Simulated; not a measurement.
Geometry optimisation, DFT PBEsol, scalar-relativistic, plane waves, PAW.

Input file:

```yaml
crystal:
  lattice:
    - [-2.536, -4.392481, 0.0]
    - [3.804, -2.19624, 0.0]
    - [0.0, 0.0, 4.199]
  atoms:
    - { symbol: B, position: [0.5, 0.6666667, 0.0] }
    - { symbol: B, position: [0.5, 0.3333333, 0.5] }
    - { symbol: "N", position: [0.5, 0.6666667, 0.375] }
    - { symbol: "N", position: [0.5, 0.3333333, 0.875] }
    - { symbol: B, position: [0.25, 0.1666667, 0.0] }
    - { symbol: B, position: [0.25, 0.8333333, 0.5] }
    - { symbol: "N", position: [0.25, 0.1666667, 0.375] }
    - { symbol: "N", position: [0.25, 0.8333333, 0.875] }
    - { symbol: B, position: [0.0, 0.6666667, 0.0] }
    - { symbol: B, position: [0.0, 0.3333333, 0.5] }
    - { symbol: "N", position: [0.0, 0.6666667, 0.375] }
    - { symbol: "N", position: [0.0, 0.3333333, 0.875] }
    - { symbol: B, position: [0.75, 0.1666667, 0.0] }
    - { symbol: B, position: [0.75, 0.8333333, 0.5] }
    - { symbol: "N", position: [0.75, 0.1666667, 0.375] }
    - { symbol: "N", position: [0.75, 0.8333333, 0.875] }
    - { symbol: Au, position: [0.7536754, 0.4855507, 0.6813313], spin: 1.0 }
magnetization:
  spin_polarized: true
basis:
  ecutwfc: 420.0
kpoints:
  mp_grid: { grid: [2, 2, 3] }
hamiltonian:
  xc: pbesol
  pseudopotentials: { kind: paw, paw: { folder: soft_1 } }
scf:
  occupations: { method: gaussian, width: 0.05 }
  lower_state_search: "off"
relax:
  f_tol: 0.03
  max_steps: 60
  adjacent_minimum: "off"
```

Command:

```bash
$ dft run input.yaml --threads 1 --pin off --max-ram 3072MiB --backend cpu --events-out ev --progress --plain --runs-dir out
```

**Question.** Where does it end, and by what steps?

**Answer.** It converged. Limits of this set-up: coarse k mesh, PAW files made for another functional. After 19 steps the energy has fallen by 26.871 eV; B14 moved furthest, 1.15 Å. The start is strongly strained (largest force component 19 eV/Å), so its close contacts needn't be bonds. Parted: N3–B14 (1.56 → 2.53 Å), B9–N16 (1.56 → 2.26 Å). Joined: B6–Au17 (3.04 → 2.61 Å), B9–B14 (2.56 → 1.95 Å), B13–B14 (2.56 → 1.82 Å).

| step | energy less start (eV) | largest force component (eV/Å) | accepted |
| --- | --- | --- | --- |
| 0 | 0.0000 | 19.243 | yes |
| 1 | -13.8576 | 6.559 | yes |
| 2 | -16.6040 | 1.956 | yes |
| 3 | -17.0034 | 0.848 | yes |
| 4 | -17.4037 | 1.103 | yes |
| 5 | -17.4174 | 2.445 | yes |
| 6 | -17.7675 | 1.222 | yes |
| 7 | -18.9549 | 2.178 | yes |
| 8 | -19.9247 | 3.955 | yes |
| 9 | -21.2952 | 5.298 | yes |
| 10 | -23.1296 | 5.576 | yes |
| 11 | -24.6382 | 6.275 | yes |
| 12 | -25.3312 | 1.521 | yes |
| 13 | -26.0415 | 2.113 | yes |
| 14 | -26.5658 | 1.469 | yes |
| 15 | -26.6997 | 1.839 | yes |
| 16 | -26.8147 | 0.551 | yes |
| 17 | -26.8645 | 0.200 | yes |
| 18 | -26.8704 | 0.074 | yes |
| 19 | -26.8708 | 0.022 | yes |

```xyz
17
Lattice="-2.5360 -4.3925 0.0000 3.8040 -2.1962 0.0000 0.0000 0.0000 4.1990" Properties=species:S:1:pos:R:3
B 1.267 -3.403 0.181
B -0.114 -2.798 2.161
N 1.114 -3.278 1.614
N 0.002 -2.797 3.701
B -0.136 -1.349 0.040
B 2.386 -2.891 2.126
N -0.203 -1.392 1.583
N 2.460 -2.854 3.640
B 2.243 -1.531 -0.026
B 1.135 -0.783 2.121
N 2.305 -1.565 1.443
N 1.108 -0.669 3.660
B -1.084 -3.640 0.066
B 1.255 -5.761 1.143
N -1.128 -3.858 1.563
N 1.657 -4.816 4.442
Au 0.884 -4.916 2.794
```

Whether the end is a true minimum wasn't checked by a vibrational analysis.

Run time: 3.9 min on 1 thread of Arm Neoverse V2, on a shared host, peak memory 0.35 GiB.
